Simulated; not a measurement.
# BaMo: what a guessed cell relaxes into, part 4 of 4

Where does this trial cell of BaMo go when cell and atoms are let free?

DFT PBE, scalar-relativistic, plane waves, PAW.

### 6 Changing settings: starting moments, hubbard.sites [{species: Mo, l: d, u_eff: 2.0}], hubbard.double_counting amf

Contents of input.yaml:

```yaml
crystal:
  lattice:
    - [3.9588840308, 0.0, 0.0]
    - [0.0, 3.9588840308, 0.0]
    - [0.0, 0.0, 3.9588840308]
  atoms:
    - { symbol: Ba, position: [0.0, 0.0, 0.0], spin: -0.5 }
    - { symbol: Mo, position: [0.5, 0.5, 0.5], spin: -2.0 }
basis:
  ecutwfc: 420
kpoints:
  mp_grid: { grid: [14, 14, 14] }
hamiltonian:
  xc: pbe
  hubbard: { sites: [{ species: Mo, l: d, u_eff: 2.0 }], double_counting: amf }
scf:
  occupations: { method: gaussian, width: 0.1 }
output:
  forces: true
  eigenvalues: true
  stress: true
magnetization:
  spin_polarized: true
relax:
  adjacent_minimum: "off"
  f_tol: 0.01
  max_steps: 80
  cell: { stress_tol: 0.05 }
```

Launch:

```sh
$ dft run input.yaml --threads 1 --pin off --max-ram 2048MiB --backend cpu --events-out ev --progress --plain --runs-dir out
```

Output:

```text
Warning: RAYON_NUM_THREADS=1 ignored (pool sized by the plan → 1); use --threads N
Ba: projections on atomic orbitals take those of the free atom [Kr 4d10] 5s2 5p6 6s2, of charge +0.00 (hamiltonian.pseudopotentials.projection_atoms); the dataset's partial waves leave at most 9.7e-6 of an orbital's norm unspanned inside its sphere
Mo: projections on atomic orbitals take those of the free atom [Ar 3d10] 4s2 4p6 4d5 5s1, of charge +0.00 (hamiltonian.pseudopotentials.projection_atoms); the dataset's partial waves leave at most 6.0e-6 of an orbital's norm unspanned inside its sphere
Engine: dft, aarch64-unknown-linux-gnu
Pseudopotentials: kind: paw
Pseudopotential: Ba, paw, valence charge 10, recommended cutoff 420 eV (normal), Ba.paw
Pseudopotential: Mo, paw, valence charge 14, recommended cutoff 420 eV (normal), Mo.paw
Functional definition: PBE
  parameter kappa = 0.804
  parameter beta = 0.06672455060314922
  exchange = pbe_x(kappa = kappa, mu = beta*pi^2/3)
  correlation = pbe_c(beta = beta)
Crystal: 2 atoms, lattice volume = 62.047 Å³
Basis set: ecut = 420 eV, 1213 PW (Γ), exchange–correlation on 54×54×54 points (8 copies of the dense FFT grid, shifted against one another)
Bands: 18, of which v1, the nominal top of the filled ones, is band 12 counted from 1 (11 counted from 0)
Symmetry: 48 space group operations
Space group: Pm-3m (ITA 221), of the structure as read, at distance tolerance 4.0e-5 Å
Magnetic group: BNS 221.92 (UNI 1594), of the structure as read, at distance tolerance 4.0e-5 Å
k-points: 120 of 2744
Non-local potential: Ba, projectors of the file, l = 0: 3, l = 1: 2, l = 2: 2, l = 3: 2
Non-local potential: Mo, projectors of the file, l = 0: 3, l = 1: 2, l = 2: 2, l = 3: 1
PAW form: soft (Blöchl's): semilocal exchange-correlation on the pseudo side does not see the compensation charge
PAW one-centre angular grid: Ba, 194 points (default); XC on 64 Gauss nodes
PAW one-centre angular grid: Mo, 590 points (default); XC on 64 Gauss nodes
Initial density: superposition of atomic densities (chi_scale 0.1, normalization cell, long waves kept (reshape's long-wave potential 0.00 eV rms))
Starting moments: Σ|m| = 2.5 μB on 2 of 2 sites
Initial wavefunctions: pseudopotential atomic-orbital guess
Functional: x = pbe(κ = 0.804, μ = 0.2195149727645171), c = pbe(β = 0.06672455060314922)
SCF iter   1: F=—  HF=-10907.953286 eV  |F-HF|=—  |Δ(HF+E_count)|=         —  Δρ=1.17e-1 (↑4.91e-2 ↓1.17e-1)  dr2=3.83e1  dr2_m=1.13e0  M=-1.102 μB ∫|m|=1.102 μB  β_m=0.30  ethr=3.10e-3  ⟨swp⟩=8.2  Hψ=28516  notcnv=0
preconditioner: auto → Kerker (q_TF=auto, 2.329 Å⁻¹)  [metal: Δε(μ)=0.008 eV  Ē_g=9.383 eV  σ=0.100 eV  W_gap=0.05  n_scr=18 (ndim 8)  ℏωp=17.6 eV  f_vac=0.000  D(μ)=3.87/eV (n_scr^D=32)]
spin=Collinear: Kerker preconditioning applied to the charge; magnetization (m = ρ↑ − ρ↓) channel mixes plain (no charge-response kernel on spin).
SCF iter   2: F=—  HF=-10902.650649 eV  |F-HF|=—  |Δ(HF+E_count)|=    5.30e0  Δρ=4.10e-2 (↑2.71e-2 ↓4.10e-2)  dr2=5.18e0  dr2_m=2.24e-1  M=-1.720 μB ∫|m|=1.720 μB  β_m=0.30  ethr=3.10e-3  ⟨swp⟩=3.3  Hψ=11657  notcnv=0  defer=220
SCF iter   3: F=—  HF=-10902.056469 eV  |F-HF|=—  |Δ(HF+E_count)|=   5.94e-1  Δρ=1.86e-2 (↑1.86e-2 ↓1.80e-2)  dr2=1.60e-1  dr2_m=1.48e-1  M=-2.334 μB ∫|m|=2.337 μB  β_m=0.30  ethr=3.10e-3  ⟨swp⟩=3.6  Hψ=9715  notcnv=0  defer=213
SCF iter   4: F=—  HF=-10902.213108 eV  |F-HF|=—  |Δ(HF+E_count)|=   1.57e-1  Δρ=1.53e-2 (↑1.53e-2 ↓1.38e-2)  dr2=5.51e-2  dr2_m=1.07e-1  M=-2.448 μB ∫|m|=2.453 μB  β_m=0.30  ethr=6.65e-4  ⟨swp⟩=2.8  Hψ=8780  notcnv=0  defer=221
SCF iter   5: F=—  HF=-10902.345284 eV  |F-HF|=—  |Δ(HF+E_count)|=   1.32e-1  Δρ=1.22e-2 (↑1.22e-2 ↓1.07e-2)  dr2=1.10e-2  dr2_m=7.37e-2  M=-2.507 μB ∫|m|=2.515 μB  β_m=0.30  ethr=2.29e-4  ⟨swp⟩=2.1  Hψ=8111  notcnv=0  defer=220
SCF iter   6: F=—  HF=-10902.441009 eV  |F-HF|=—  |Δ(HF+E_count)|=   9.57e-2  Δρ=1.01e-2 (↑1.01e-2 ↓9.08e-3)  dr2=4.09e-3  dr2_m=5.12e-2  M=-2.548 μB ∫|m|=2.559 μB  β_m=0.30  ethr=4.58e-5  ⟨swp⟩=2.3  Hψ=7263  notcnv=0  defer=220
SCF iter   7: F=—  HF=-10902.513595 eV  |F-HF|=—  |Δ(HF+E_count)|=   7.26e-2  Δρ=8.52e-3 (↑8.52e-3 ↓7.54e-3)  dr2=7.45e-3  dr2_m=3.54e-2  M=-2.577 μB ∫|m|=2.590 μB  β_m=0.30  ethr=1.71e-5  ⟨swp⟩=2.1  Hψ=7776  notcnv=0  defer=221
SCF iter   8: F=—  HF=-10902.566126 eV  |F-HF|=—  |Δ(HF+E_count)|=   5.25e-2  Δρ=6.97e-3 (↑6.97e-3 ↓5.95e-3)  dr2=6.92e-4  dr2_m=2.36e-2  M=-2.599 μB ∫|m|=2.618 μB  β_m=0.30  ethr=1.71e-5  ⟨swp⟩=2.1  Hψ=7881  notcnv=0  defer=219
Mixer restart at iter 8: flushing history
spin-set hold released at iteration 8 (site moments contracting): the magnetisation degrees of freedom join the quasi-Newton model from the next iteration; the mixer history was flushed
SCF iter   9: F=—  HF=-10902.604646 eV  |F-HF|=—  |Δ(HF+E_count)|=   3.85e-2  Δρ=5.96e-3 (↑5.96e-3 ↓4.60e-3)  dr2=9.60e-4  dr2_m=1.57e-2  M=-2.611 μB ∫|m|=2.636 μB  β_m=0.49  ethr=2.88e-6  ⟨swp⟩=2.1  Hψ=7179  notcnv=0  defer=219
SCF iter  10: F=—  HF=-10902.682008 eV  |F-HF|=—  |Δ(HF+E_count)|=   7.74e-2  Δρ=2.63e-3 (↑2.63e-3 ↓2.07e-3)  dr2=4.31e-4  dr2_m=3.05e-3  M=-2.593 μB ∫|m|=2.653 μB  β_m=0.82  ethr=2.88e-6  ⟨swp⟩=3.4  Hψ=11089  notcnv=0  defer=217
SCF iter  11: F=—  HF=-10902.692007 eV  |F-HF|=—  |Δ(HF+E_count)|=   1.00e-2  Δρ=1.77e-3 (↑1.77e-3 ↓1.31e-3)  dr2=2.05e-4  dr2_m=1.34e-3  M=-2.551 μB ∫|m|=2.637 μB  β_m=0.91  ethr=1.79e-6  ⟨swp⟩=2.1  Hψ=8548  notcnv=0  defer=217
SCF iter  12: F=—  HF=-10902.697815 eV  |F-HF|=—  |Δ(HF+E_count)|=   5.81e-3  Δρ=3.29e-4 (↑2.69e-4 ↓3.29e-4)  dr2=4.50e-4  dr2_m=2.31e-6  M=-2.475 μB ∫|m|=2.610 μB  β_m=0.86  ethr=8.55e-7  ⟨swp⟩=3.1  Hψ=8648  notcnv=0  defer=216
SCF iter  13: F=—  HF=-10902.697784 eV  |F-HF|=—  |Δ(HF+E_count)|=   3.04e-5  Δρ=1.80e-4 (↑1.80e-4 ↓1.06e-4)  dr2=3.12e-5  dr2_m=6.60e-6  M=-2.474 μB ∫|m|=2.613 μB  β_m=0.93  ethr=8.55e-7  ⟨swp⟩=2.1  Hψ=5826  notcnv=0  defer=216
SCF iter  14: F=—  HF=-10902.697805 eV  |F-HF|=—  |Δ(HF+E_count)|=   2.04e-5  Δρ=4.20e-5 (↑2.77e-5 ↓4.20e-5)  dr2=2.67e-6  dr2_m=3.76e-7  M=-2.472 μB ∫|m|=2.611 μB  β_m=0.96  ethr=1.30e-7  ⟨swp⟩=2.0  Hψ=6416  notcnv=0  defer=217
iter 15 did not close the SCF: its close was put off for a magnetic moment that had not settled (scf_convergence_deferred on its scf_iter line)
SCF iter  15: F=-10902.697805 eV  HF=-10902.697805 eV  |F-HF|=1.06e-8  |Δ(HF+E_count)|=   3.76e-7  Δρ=5.64e-6 (↑5.64e-6 ↓4.08e-6)  dr2=5.63e-8  dr2_m=4.17e-9  M=-2.471 μB ∫|m|=2.611 μB  β_m=0.98  ethr=4.17e-10  ⟨swp⟩=9.0  Hψ=27331  notcnv=0
iter 16 did not close the SCF: its close was put off until two iterations running show no level that it waits for move by more than its bar (scf_convergence_deferred on its scf_iter line)
SCF iter  16: F=-10902.697805 eV  HF=-10902.697805 eV  |F-HF|=1.08e-9  |Δ(HF+E_count)|=   3.70e-8  Δρ=1.08e-6 (↑1.08e-6 ↓7.75e-7)  dr2=1.11e-9  dr2_m=2.54e-10  M=-2.471 μB ∫|m|=2.611 μB  β_m=0.99  ethr=2.34e-10  ⟨swp⟩=2.5  Hψ=14708  notcnv=0
SCF iter  17: F=-10902.697805 eV  HF=-10902.697805 eV  |F-HF|=6.18e-11  |Δ(HF+E_count)|=   1.69e-9  Δρ=2.56e-7 (↑2.56e-7 ↓2.16e-7)  dr2=3.35e-11  dr2_m=2.36e-11  M=-2.471 μB ∫|m|=2.611 μB  ethr=4.61e-12  ⟨swp⟩=1.3  Hψ=12235  notcnv=0
SCF 1 converged in 17 iterations: F = -10902.697805 eV  dr2 = 3.35e-11
relax step   1: F+E_penalty+E_count = -10902.69780494 eV  Δ(F+E_penalty+E_count) = +0.000e0 eV  max|allowed force component| = 1.040e-28 eV/Å  Δτ_max = 0.0000 Å  P = +0.666 GPa  Ω = 62.047 Å³  (17 SCF iters, dr2 threshold 1.00e-7 eV, accepted)
Crystal: 2 atoms, lattice volume = 63.064 Å³
Basis set: ecut = 420 eV, 1237 PW (Γ), exchange–correlation on 54×54×54 points (8 copies of the dense FFT grid, shifted against one another)
Initial density: handed on by an earlier stage of this run
Starting moments: Σ|m| = 2.5 μB on 2 of 2 sites; this step starts from the density that it was given
Initial wavefunctions: those handed on with the density
iter 1 solved again at ethr=2.13e-5 eV; its pass at ethr=3.10e-3 eV (dr2=5.12e-3 eV) is discarded
SCF iter   1: F=—  HF=-10902.700979 eV  |F-HF|=—  |Δ(HF+E_count)|=         —  Δρ=1.30e-3 (↑8.60e-4 ↓1.30e-3)  dr2=5.26e-3  dr2_m=1.50e-4  M=-2.479 μB ∫|m|=2.624 μB  β_m=0.30  ethr=2.13e-5  ⟨swp⟩=1.5  Hψ=28300  notcnv=0
preconditioner: auto → Kerker (q_TF=auto, 2.323 Å⁻¹)  [metal: Δε(μ)=0.004 eV  Ē_g=8.682 eV  σ=0.100 eV  W_gap=0.02  n_scr=18 (ndim 8)  ℏωp=17.5 eV  f_vac=0.000  D(μ)=1.57/eV (n_scr^D=6)]
spin=Collinear: Kerker preconditioning applied to the charge; magnetization (m = ρ↑ − ρ↓) channel mixes plain (no charge-response kernel on spin).
SCF iter   2: F=—  HF=-10902.700364 eV  |F-HF|=—  |Δ(HF+E_count)|=   6.15e-4  Δρ=5.93e-4 (↑4.72e-4 ↓5.93e-4)  dr2=1.10e-3  dr2_m=5.12e-5  M=-2.478 μB ∫|m|=2.623 μB  β_m=0.42  ethr=2.13e-5  ⟨swp⟩=1.0  Hψ=4328  notcnv=0
SCF iter   3: F=—  HF=-10902.700290 eV  |F-HF|=—  |Δ(HF+E_count)|=   7.40e-5  Δρ=2.18e-4 (↑2.18e-4 ↓1.50e-4)  dr2=5.19e-5  dr2_m=5.77e-6  M=-2.477 μB ∫|m|=2.622 μB  β_m=0.71  ethr=4.58e-6  ⟨swp⟩=1.8  Hψ=5179  notcnv=0
SCF iter   4: F=—  HF=-10902.700322 eV  |F-HF|=—  |Δ(HF+E_count)|=   3.17e-5  Δρ=5.91e-5 (↑5.91e-5 ↓4.13e-5)  dr2=3.06e-6  dr2_m=1.03e-6  M=-2.475 μB ∫|m|=2.621 μB  β_m=0.85  ethr=2.16e-7  ⟨swp⟩=2.0  Hψ=7116  notcnv=0
SCF iter   5: F=—  HF=-10902.700324 eV  |F-HF|=—  |Δ(HF+E_count)|=   2.62e-6  Δρ=3.85e-5 (↑1.64e-5 ↓3.85e-5)  dr2=6.23e-7  dr2_m=4.04e-7  M=-2.474 μB ∫|m|=2.621 μB  β_m=0.93  ethr=1.28e-8  ⟨swp⟩=2.1  Hψ=6729  notcnv=0
iter 6 did not close the SCF: its close was put off for a magnetic moment that had not settled (scf_convergence_deferred on its scf_iter line)
SCF iter   6: F=-10902.700325 eV  HF=-10902.700325 eV  |F-HF|=6.41e-8  |Δ(HF+E_count)|=   8.17e-7  Δρ=1.04e-5 (↑1.04e-5 ↓9.85e-6)  dr2=5.63e-9  dr2_m=5.76e-8  M=-2.473 μB ∫|m|=2.620 μB  β_m=0.96  ethr=8.33e-10  ⟨swp⟩=6.4  Hψ=21827  notcnv=0
SCF iter   7: F=-10902.700325 eV  HF=-10902.700325 eV  |F-HF|=2.24e-9  |Δ(HF+E_count)|=   1.72e-7  Δρ=2.11e-6 (↑2.11e-6 ↓2.09e-6)  dr2=3.06e-9  dr2_m=2.04e-9  M=-2.473 μB ∫|m|=2.620 μB  ethr=2.34e-11  ⟨swp⟩=2.0  Hψ=15244  notcnv=0
SCF 2 converged in 7 iterations: F = -10902.700325 eV  dr2 = 3.06e-9
relax step   2: F+E_penalty+E_count = -10902.70032524 eV  Δ(F+E_penalty+E_count) = -2.520e-3 eV  max|allowed force component| = 5.193e-30 eV/Å  Δτ_max = 0.0000 Å  P = +0.165 GPa  Ω = 63.064 Å³  energy of the carried Pulay correction = -9.808e-5 eV  (7 SCF iters, dr2 threshold 2.00e-7 eV, accepted)
Crystal: 2 atoms, lattice volume = 63.406 Å³
iter 1 solved again at ethr=2.35e-6 eV; its pass at ethr=3.10e-3 eV (dr2=5.65e-4 eV) is discarded
SCF iter   1: F=—  HF=-10902.700547 eV  |F-HF|=—  |Δ(HF+E_count)|=         —  Δρ=4.26e-4 (↑2.94e-4 ↓4.26e-4)  dr2=5.93e-4  dr2_m=1.56e-5  M=-2.475 μB ∫|m|=2.624 μB  β_m=0.30  ethr=2.35e-6  ⟨swp⟩=2.1  Hψ=25591  notcnv=0
preconditioner: auto → Kerker (q_TF=auto, 2.320 Å⁻¹)  [metal: Δε(μ)=0.009 eV  Ē_g=8.685 eV  σ=0.100 eV  W_gap=0.05  n_scr=18 (ndim 8)  ℏωp=17.4 eV  f_vac=0.000  D(μ)=1.58/eV (n_scr^D=6)]
spin=Collinear: Kerker preconditioning applied to the charge; magnetization (m = ρ↑ − ρ↓) channel mixes plain (no charge-response kernel on spin).
SCF iter   2: F=—  HF=-10902.700479 eV  |F-HF|=—  |Δ(HF+E_count)|=   6.87e-5  Δρ=1.91e-4 (↑1.60e-4 ↓1.91e-4)  dr2=1.23e-4  dr2_m=5.31e-6  M=-2.475 μB ∫|m|=2.624 μB  β_m=0.42  ethr=2.35e-6  ⟨swp⟩=1.0  Hψ=4328  notcnv=0
SCF iter   3: F=—  HF=-10902.700470 eV  |F-HF|=—  |Δ(HF+E_count)|=   8.20e-6  Δρ=7.23e-5 (↑7.23e-5 ↓5.08e-5)  dr2=5.67e-6  dr2_m=6.71e-7  M=-2.474 μB ∫|m|=2.624 μB  β_m=0.71  ethr=5.14e-7  ⟨swp⟩=1.8  Hψ=5157  notcnv=0
SCF iter   4: F=—  HF=-10902.700474 eV  |F-HF|=—  |Δ(HF+E_count)|=   3.36e-6  Δρ=2.24e-5 (↑2.24e-5 ↓1.46e-5)  dr2=4.22e-7  dr2_m=1.49e-7  M=-2.473 μB ∫|m|=2.623 μB  β_m=0.85  ethr=2.36e-8  ⟨swp⟩=2.0  Hψ=7119  notcnv=0
SCF iter   5: F=—  HF=-10902.700474 eV  |F-HF|=—  |Δ(HF+E_count)|=   3.73e-7  Δρ=1.50e-5 (↑5.63e-6 ↓1.50e-5)  dr2=1.16e-7  dr2_m=5.77e-8  M=-2.473 μB ∫|m|=2.623 μB  β_m=0.93  ethr=2.83e-10  ⟨swp⟩=6.6  Hψ=22104  notcnv=0
iter 6 did not close the SCF: its close was put off for a magnetic moment that had not settled (scf_convergence_deferred on its scf_iter line)
SCF iter   6: F=-10902.700474 eV  HF=-10902.700474 eV  |F-HF|=8.85e-9  |Δ(HF+E_count)|=   1.08e-7  Δρ=3.88e-6 (↑3.84e-6 ↓3.88e-6)  dr2=1.19e-9  dr2_m=8.44e-9  M=-2.473 μB ∫|m|=2.623 μB  β_m=0.96  ethr=2.83e-10  ⟨swp⟩=4.2  Hψ=14586  notcnv=0
SCF iter   7: F=-10902.700474 eV  HF=-10902.700474 eV  |F-HF|=4.77e-10  |Δ(HF+E_count)|=   2.52e-8  Δρ=8.70e-7 (↑8.70e-7 ↓7.19e-7)  dr2=2.84e-10  dr2_m=3.10e-10  M=-2.473 μB ∫|m|=2.623 μB  ethr=4.96e-12  ⟨swp⟩=1.9  Hψ=14698  notcnv=0
SCF 3 converged in 7 iterations: F = -10902.700474 eV  dr2 = 2.84e-10
relax step   3: F+E_penalty+E_count = -10902.70047418 eV  Δ(F+E_penalty+E_count) = -1.489e-4 eV  max|allowed force component| = 3.184e-30 eV/Å  Δτ_max = 0.0000 Å  P = +0.006 GPa  Ω = 63.406 Å³  energy of the carried Pulay correction = -1.307e-4 eV  (7 SCF iters, dr2 threshold 6.79e-8 eV, accepted)
Initial wavefunctions: pseudopotential atomic-orbital guess (no wavefunctions were taken with the density)
iter 1 solved again at ethr=1.19e-6 eV; its pass at ethr=3.10e-3 eV (dr2=2.86e-4 eV) is discarded
SCF iter   1: F=—  HF=-10902.700551 eV  |F-HF|=—  |Δ(HF+E_count)|=         —  Δρ=3.52e-5 (↑3.52e-5 ↓3.34e-5)  dr2=6.17e-8  dr2_m=3.99e-7  M=-2.473 μB ∫|m|=2.623 μB  β_m=0.30  ethr=1.19e-6  ⟨swp⟩=3.1  Hψ=36650  notcnv=0
eigensolver tolerance schedule: the retry pair's looser diagonalisation over-reported the residual by 4637.23 of it (diagonalisation noise at an unbounded share of the residual, at the tolerance the schedule requests for it); recorded, not acted on — ethr = c·dr2/N_el stays at c = 1.0e-1
preconditioner: auto → Kerker (q_TF=auto, 2.320 Å⁻¹)  [metal: Δε(μ)=0.004 eV  Ē_g=8.685 eV  σ=0.100 eV  W_gap=0.02  n_scr=18 (ndim 8)  ℏωp=17.4 eV  f_vac=0.000  D(μ)=1.58/eV (n_scr^D=6)]
spin=Collinear: Kerker preconditioning applied to the charge; magnetization (m = ρ↑ − ρ↓) channel mixes plain (no charge-response kernel on spin).
SCF iter   2: F=—  HF=-10902.700580 eV  |F-HF|=—  |Δ(HF+E_count)|=   2.83e-5  Δρ=2.47e-5 (↑2.47e-5 ↓2.34e-5)  dr2=3.08e-8  dr2_m=1.95e-7  M=-2.473 μB ∫|m|=2.623 μB  β_m=0.65  ethr=2.57e-10  ⟨swp⟩=3.1  Hψ=8671  notcnv=0
SCF iter   3: F=—  HF=-10902.700608 eV  |F-HF|=—  |Δ(HF+E_count)|=   2.81e-5  Δρ=2.57e-6 (↑2.57e-6 ↓1.68e-6)  dr2=8.92e-9  dr2_m=1.15e-9  M=-2.473 μB ∫|m|=2.623 μB  β_m=0.53  ethr=1.28e-10  ⟨swp⟩=2.0  Hψ=7207  notcnv=0
SCF iter   4: F=—  HF=-10902.700608 eV  |F-HF|=—  |Δ(HF+E_count)|=   2.82e-9  Δρ=1.45e-6 (↑1.45e-6 ↓8.88e-7)  dr2=1.01e-9  dr2_m=6.00e-10  M=-2.473 μB ∫|m|=2.623 μB  β_m=0.76  ethr=3.72e-11  ⟨swp⟩=1.6  Hψ=5114  notcnv=0
SCF iter   5: F=—  HF=-10902.700608 eV  |F-HF|=—  |Δ(HF+E_count)|=  8.22e-10  Δρ=6.33e-7 (↑6.33e-7 ↓5.29e-7)  dr2=2.80e-11  dr2_m=1.91e-10  M=-2.473 μB ∫|m|=2.623 μB  β_m=0.88  ethr=4.19e-12  ⟨swp⟩=2.0  Hψ=7109  notcnv=0
SCF iter   6: F=-10902.700608 eV  HF=-10902.700608 eV  |F-HF|=1.27e-11  |Δ(HF+E_count)|=  7.84e-10  Δρ=2.14e-7 (↑1.82e-7 ↓2.14e-7)  dr2=1.45e-11  dr2_m=1.65e-11  M=-2.473 μB ∫|m|=2.623 μB  ethr=1.00e-12  ⟨swp⟩=7.0  Hψ=20284  notcnv=0
SCF 4 converged in 6 iterations: F = -10902.700608 eV  dr2 = 1.45e-11
relax step   4: F+E_penalty+E_count = -10902.70060791 eV  Δ(F+E_penalty+E_count) = -1.337e-4 eV  max|allowed force component| = 5.276e-30 eV/Å  Δτ_max = 0.0000 Å  P = +0.006 GPa  Ω = 63.406 Å³  stress off target by 6.20e-3 GPa  SCF on the basis re-selected at this cell (its energy is not comparable with the rows above)  (6 SCF iters)
basis re-selected at this cell: Δ(F+E_penalty+E_count) = -1.337e-4 eV, ΔP = +0.000 GPa vs the last step (what re-selecting the basis moved, of the pressure what is left beyond the Pulay correction that the steps carried, after the strain that the cell walked since its last selection, with what the two solves' SCF thresholds leave and, on support functions, any second-order correction that the steps lacked; it is no measure of the basis error at this ecutwfc). This SCF's stress stands 6.20e-3 GPa from its target on what of the cell is left free (relax.cell.stress_tol is 5.00e-2 GPa) and its largest allowed force component is 5.28e-30 eV/Å (relax.f_tol is 1.00e-2 eV/Å): within both
SCF converged after 6 iterations
Magnetization: -2.4726 μB (10.7637 up, 13.2363 down)
Absolute magnetization: 2.6475 μB (∫|ρ↑−ρ↓|, with the PAW one-centre terms)
Spin contamination: 0.3986 ħ² per cell (⟨S²⟩ above its minimum at these occupations)
Per-site moments (μB) at R_I (Å): [(-0.16510968256111902, 1.4245089264828639), (-1.9378628912860667, 1.4245089264828639)]
Free energy (F): -10902.700608 eV
Harris-Foulkes:  -10902.700608 eV  (|F-HF|=1.27e-11)
Internal energy: -10902.692698 eV  (E = F + TS)
E sigma→0 (E₀):  -10902.696653 eV
Entropy (-TS):   -0.007909 eV (-3.955 meV/atom)
Fermi energy:    10.717480 eV
--- Per-component energies (eV) ---
  E_band       = -212.616169
  E_kinetic    = 608.429132
  E_local      = -1550.557609  (includes V_loc(G=0)·N_el)
  E_nonlocal   = 205.599620
  E_hartree    = 534.172315
  E_xc         = -348.763927
  E_vxc        = -360.826190  (∫ρ·V_xc dr)
  E_hubbard    = -0.805920  (on-site DFT+U / exact-exchange correction)
  E_vhub       = -1.611835  (the Hubbard potential's part of the band-sum identity)
  E_paw        = -8428.963709  (= ΣΔE_a)
  E_vpaw       = -181.994064  (= ΣTr[D̂ρ^β])
  E_aug_tail   = 0.000043  (compensation charges beyond the density's cutoff)
  E_ewald      = -1921.802643
  E_smearing   = -0.007909  (= −TS)
  E_closure    = 0.000000  (closes the sum)
  Σ components = -10902.700608   (vs F -10902.700608, Δ=0.00e0)
DFT+U double counting: amf (around mean field; hamiltonian.hubbard.double_counting)
--- Forces (eV/Å), atoms counted from 1 ---
  atom   1  Ba     0.00000000    -0.00000000     0.00000000
  atom   2  Mo     0.00000000     0.00000000     0.00000000
  max |Σ_I F_I| component: 1.05e-29 eV/Å
--- Stress (GPa, compression-positive) ---
        0.006203       0.000000       0.000000
        0.000000       0.006203      -0.000000
        0.000000      -0.000000       0.006203
  P = ⅓ Tr σ = 0.0062 GPa (0.062 kbar)
--- Band table (eV; the first three rows and the last of 240) ---
  k-point 0 ↑: bands = ["-49.2232", "-23.2397", "-23.2397", "-23.2397", "-16.6064", "-1.5770", "-1.5770", "-1.5770", "7.4108", "8.2444", "8.2444", "12.4317", "12.4317", "12.4317", "13.8986", "13.8986", "17.1020", "17.1020"]
  k-point 1 ↑: bands = ["-49.2232", "-23.2408", "-23.2397", "-23.2397", "-16.6031", "-1.6236", "-1.5741", "-1.5741", "7.4985", "8.2727", "8.3101", "12.4215", "12.4215", "12.4450", "13.8159", "13.9348", "16.6251", "16.6251"]
  k-point 2 ↑: bands = ["-49.2232", "-23.2439", "-23.2394", "-23.2394", "-16.5938", "-1.7506", "-1.5660", "-1.5660", "7.7489", "8.3552", "8.4978", "12.3962", "12.3962", "12.4829", "13.5871", "14.0109", "15.9393", "15.9393"]
  k-point 119 ↓: bands = ["-50.3200", "-24.4865", "-24.4865", "-24.4865", "-16.5085", "-2.3004", "-2.3004", "-2.3004", "9.4273", "9.4273", "9.4273", "10.3351", "10.3351", "10.3351", "12.0836", "12.0836", "12.9336", "17.9661"]
Occupation matrices written to <dir>
--- Relaxed structure (3 steps of the walk, 3 accepted, 1 SCFs on fresh bases) ---
  F+E_penalty+E_count = -10902.70060791 eV   max|allowed force component| = 5.276e-30 eV/Å   (the final SCF, on the basis selected at the relaxed cell)
  cell:  # Å, volume = 63.4062 Å³
    - [3.9875908468746974, -1.6049416203226964e-34, -1.9259299443872356e-34]
    - [9.629649721936178e-35, 3.9875908468746974, 3.209883240645393e-35]
    - [-3.8518598887744713e-34, 3.209883240645393e-35, 3.9875908468746974]
  atoms:
    - { symbol: Ba, position: [1.1798766634088095e-46, 8.108050692320842e-36, 8.108050692158609e-36] }
    - { symbol: Mo, position: [0.5, 0.5, 0.5] }
```

It took 97 s on 1 thread of Arm Neoverse V1, shared host; peak memory 0.58 GiB.

| run | ending | energy change | pressure (GPa) | gap (eV) | abs. moment (μB) | force (eV/Å) | cycles | time |
| --- | --- | --- | --- | --- | --- | --- | --- | --- |
| step 5 | converged | 0 | 0.0 | 0.00 | 3.10 | 0.00 | - | 47 s |
| variant | converged | -220.4 meV/atom (U changed: no physical gain or loss) | 0.0 | 0.00 | 2.65 | 0.00 | - | 97 s |

Changing the spin start and Hubbard U moves the energy by -220.4 meV/atom, and the absolute moment goes from 3.10 to 2.65 μB and the final volume goes from 62.05 to 63.41 Å³. The U term adds an energy of its own, so the shift says nothing about which run is better.

### 7 Outcome

This closing draws on all 4 parts. Changes of volume or cell count from the first structure of part 1.

```
                              quantity                                                                      value
symmetry at the end (tolerance 0.05 Å)                                                space group Pm-3m (No. 221)
                     conventional cell  a = 3.959 Å, b = 3.959 Å, c = 3.959 Å, α = 90.00°, β = 90.00°, γ = 90.00°
                                volume                                                              31.02 Å³/atom
              energy over the elements                                                              +1.66 eV/atom
                       gap on the mesh                                                               none (metal)
                          total moment                                                               3.06 μB/cell
```

What this shows: The space group Pm-3m (No. 221) is kept, and the volume per atom grows by 10.0 % from the first guess. The formation energy is positive, so the separate elements lie lower. No finished test with a distortion of lower symmetry is shown, so the end may be a saddle point. Other magnetic orders were not searched.
